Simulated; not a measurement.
# AlGaH (doublet): one geometry, many settings at scale of all distances = 1.000

What do other methods and options give for AlGaH (doublet) at this geometry, and how long do they take?

Computed with an electronic-structure code, Gaussian basis. Level: the settings change from run to run.

21 further runs of the same task are left out: 2 for a known fault of the program, 12 that didn't finish, 7 set aside as unsound or not needed.

## 1. The geometry

The geometry derives from a PBE0/def2-TZVP stationary point (not a proven minimum). All distances are scaled together. No spin-orbit coupling is included. The filled d shell of Ga may be among the frozen orbitals whatever the setting's name suggests; the logs give the count.

3 atoms, charge 0, spin multiplicity 2.

Atoms are counted from 1 here; the program's logs count them from 0.

Bond lengths: Al1–Ga2 2.671 Å, Al1–H3 1.622 Å. Angles: Ga2–Al1–H3 180.0°.

As a file:

```xyz
3

Al    0.0000    0.0000    0.3496
Ga    0.0000    0.0000   -2.3209
H     0.0000    0.0000    1.9714
```

## 2. CCSD(T)/6-31G

in.yaml

```yaml
crystal:
  periodic: [false, false, false]
  atoms:
    - {symbol: Al, position_ang: [0.000000, 0.000000, 0.349567]}
    - {symbol: Ga, position_ang: [0.000000, 0.000000, -2.320933]}
    - {symbol: H, position_ang: [0.000000, 0.000000, 1.971367]}
basis:
  gaussian: {orbitals: 6-31G}
magnetization: {spin_polarized: true, initial_magnetization: 1}
hamiltonian: {xc: {name: r2SCAN}}
correlation: {method: ccsd_t, electrons: outside_noble_gas}
output: {forces: true}
```

Run with:

```sh
$ dft run in.yaml --threads 1 --pin off --events-out ev --progress --plain --max-ram 2393MiB
```

Standard output:

```text
Functional definition: r2SCAN
  name "r2SCAN"
  cite "Furness, Kaplan, Ning, Perdew & Sun, J. Phys. Chem. Lett. 11, 8208 (2020) doi:10.1021/acs.jpclett.0c02405"
  cite "Furness, Kaplan, Ning, Perdew & Sun, J. Phys. Chem. Lett. 11, 9248 (2020) doi:10.1021/acs.jpclett.0c03077"
  parent r2scan
  parameter k0 = 0.174
  parameter k1 = 0.065
  parameter a1 = 4.9479
  exchange = r2scan_x(k0 = k0, k1 = k1, a1 = a1)
  correlation = r2scan_c
420 factors; integrals over basis functions are off by at most 2.1e-4 eV
mean field evaluation 1: about -58977.3536 eV, gradient 6.4e0 eV
mean field evaluation 2: about -58977.3485 eV, gradient 6.4e0 eV
mean field evaluation 4: about -58977.6092 eV, gradient 2.0e0 eV
mean field evaluation 8: about -58977.6531 eV, gradient 4.8e-2 eV
mean field evaluation 16: about -58977.6531 eV, gradient 4.8e-6 eV
mean field evaluation 32: about -58976.2593 eV, gradient 3.2e0 eV
mean field evaluation 64: about -58977.6370 eV, gradient 2.6e-1 eV
mean field -58977.65309347 eV, -2167.3887746960 hartree, gradient 4.8e-6 eV, S^2 0.753926; 5 other end points of the search recorded, 0 dependent functions left out
19 core orbitals not correlated: weight in the atoms' cores, before any rotation towards them, 0.998 or more for the frozen orbitals, at most 0.000 for the correlated occupied ones
reference -58921.53235046 eV, -2165.3263754302 hartree; 4, 3 occupied and 21, 22 virtual orbitals, 420 factors
second order -1.61190871 eV of doubles, -0.14602660 eV of singles
cycle   1  -2.15509865 eV  change   -4.0e-1 eV  update   7.3e-2
cycle   2  -2.36630324 eV  change   -2.1e-1 eV  update   3.1e-2
cycle   3  -2.37912025 eV  change   -1.3e-2 eV  update   8.6e-3
cycle   4  -2.38229653 eV  change   -3.2e-3 eV  update   3.7e-3
cycle   5  -2.38296473 eV  change   -6.7e-4 eV  update   1.6e-3
cycle   6  -2.38265363 eV  change    3.1e-4 eV  update   6.1e-4
cycle   7  -2.38267990 eV  change   -2.6e-5 eV  update   2.6e-4
cycle   8  -2.38276860 eV  change   -8.9e-5 eV  update   9.0e-5
cycle   9  -2.38273661 eV  change    3.2e-5 eV  update   3.1e-5
cycle  10  -2.38273659 eV  change    2.7e-8 eV  update   1.3e-5
cycle  11  -2.38273453 eV  change    2.1e-6 eV  update   6.4e-6
cycle  12  -2.38273659 eV  change   -2.1e-6 eV  update   2.6e-6
cycle  13  -2.38273580 eV  change    8.0e-7 eV  update   1.1e-6
cycle  14  -2.38273540 eV  change    3.9e-7 eV  update   3.3e-7
cycle  15  -2.38273540 eV  change    4.7e-9 eV  update   1.3e-7
perturbative correction -0.05801629 eV, -0.0021320594 hartree
the calculation of the forces begins
Total energy: -58923.97310215 eV, -2165.4160714005 hartree
Atom 0 at     0.000000     0.000000     0.349567 Å, force    -0.000000     0.000000     0.087227 eV/Å
Atom 1 at     0.000000     0.000000    -2.320933 Å, force    -0.000000    -0.000000    -0.599774 eV/Å
Atom 2 at     0.000000     0.000000     1.971367 Å, force     0.000000     0.000000     0.512547 eV/Å
Dipole moment:    -0.000000     0.000000    -0.105705 e Å
```

It took 15 s on 1 thread of Arm Neoverse V1, shared host.

From the report: ⟨S²⟩ of the determinant 0.754 (pure doublet: 0.75); correlation -2.4408 eV; T1 0.023; largest double amplitude 0.08. The orbitals are Kohn-Sham ones, so correlation energy and T1 don't compare with those on Hartree-Fock orbitals.

## 3. CCSD/6-31G

in.yaml, as its differences from that of step 2:

```diff
@@ -9,4 +9,4 @@
 magnetization: {spin_polarized: true, initial_magnetization: 1}
-hamiltonian: {xc: {name: r2SCAN}}
-correlation: {method: ccsd_t, electrons: outside_noble_gas}
+hamiltonian: {xc: {name: PBE0}}
+correlation: {method: ccsd, electrons: all, diis_vectors: 4}
 output: {forces: true}
```

Launched as before.

Standard output:

```text
Functional definition: PBE0
  name "PBE0"
  cite "Adamo & Barone, J. Chem. Phys. 110, 6158 (1999) doi:10.1063/1.478522"
  cite "Perdew, Burke & Ernzerhof, Phys. Rev. Lett. 77, 3865 (1996) doi:10.1103/PhysRevLett.77.3865"
  parent pbe
  parameter a = 0.25
  parameter kappa = 0.804
  parameter beta = 0.06672455060314922
  exchange = (1 - a)*pbe_x(kappa = kappa, mu = beta*pi^2/3) + a*exact_x
  correlation = pbe_c(beta = beta)
420 factors; integrals over basis functions are off by at most 2.1e-4 eV
mean field evaluation 1: about -58968.9293 eV, gradient 5.9e0 eV
mean field evaluation 2: about -58968.9338 eV, gradient 5.9e0 eV
mean field evaluation 4: about -58969.2061 eV, gradient 1.3e0 eV
mean field evaluation 8: about -58969.2201 eV, gradient 2.4e-2 eV
mean field evaluation 16: about -58969.2201 eV, gradient 3.5e-5 eV
mean field evaluation 32: about -58968.5960 eV, gradient 2.4e0 eV
mean field -58969.22011301 eV, -2167.0788683800 hartree, gradient 3.6e-6 eV, S^2 0.752344; 4 other end points of the search recorded, 0 dependent functions left out
reference -58921.57302287 eV, -2165.3278701140 hartree; 23, 22 occupied and 21, 22 virtual orbitals, 420 factors
second order -7.72701130 eV of doubles, -0.21239711 eV of singles
cycle   1  -7.34997211 eV  change    5.8e-1 eV  update   8.4e-2
cycle   2  -7.76033783 eV  change   -4.1e-1 eV  update   3.2e-2
cycle   3  -7.77029830 eV  change   -1.0e-2 eV  update   1.4e-2
cycle   4  -7.76479730 eV  change    5.5e-3 eV  update   4.7e-3
cycle   5  -7.77017803 eV  change   -5.4e-3 eV  update   2.1e-3
cycle   6  -7.76951227 eV  change    6.7e-4 eV  update   9.7e-4
cycle   7  -7.77014431 eV  change   -6.3e-4 eV  update   4.6e-4
cycle   8  -7.77008514 eV  change    5.9e-5 eV  update   1.6e-4
cycle   9  -7.77017614 eV  change   -9.1e-5 eV  update   7.3e-5
cycle  10  -7.77020095 eV  change   -2.5e-5 eV  update   3.5e-5
cycle  11  -7.77020055 eV  change    4.0e-7 eV  update   1.4e-5
cycle  12  -7.77020625 eV  change   -5.7e-6 eV  update   7.4e-6
cycle  13  -7.77020808 eV  change   -1.8e-6 eV  update   4.0e-6
cycle  14  -7.77020761 eV  change    4.7e-7 eV  update   2.2e-6
cycle  15  -7.77020795 eV  change   -3.5e-7 eV  update   1.1e-6
cycle  16  -7.77020794 eV  change    1.5e-8 eV  update   5.8e-7
cycle  17  -7.77020790 eV  change    4.2e-8 eV  update   3.2e-7
the calculation of the forces begins
Total energy: -58929.34323077 eV, -2165.6134199873 hartree
Atom 0 at     0.000000     0.000000     0.349567 Å, force    -0.000000     0.000000    -0.013405 eV/Å
Atom 1 at     0.000000     0.000000    -2.320933 Å, force     0.000000    -0.000000    -0.467883 eV/Å
Atom 2 at     0.000000     0.000000     1.971367 Å, force     0.000000     0.000000     0.481287 eV/Å
Dipole moment:    -0.000000    -0.000000    -0.124417 e Å
```

It took 21 s on 1 thread of Arm Neoverse V1, shared host.

From the report: ⟨S²⟩ of the determinant 0.752 (pure doublet: 0.75); correlation -7.7702 eV; T1 0.009; largest double amplitude 0.08. The orbitals are Kohn-Sham ones, so correlation energy and T1 don't compare with those on Hartree-Fock orbitals.

(Continued in part 2 of 2.)
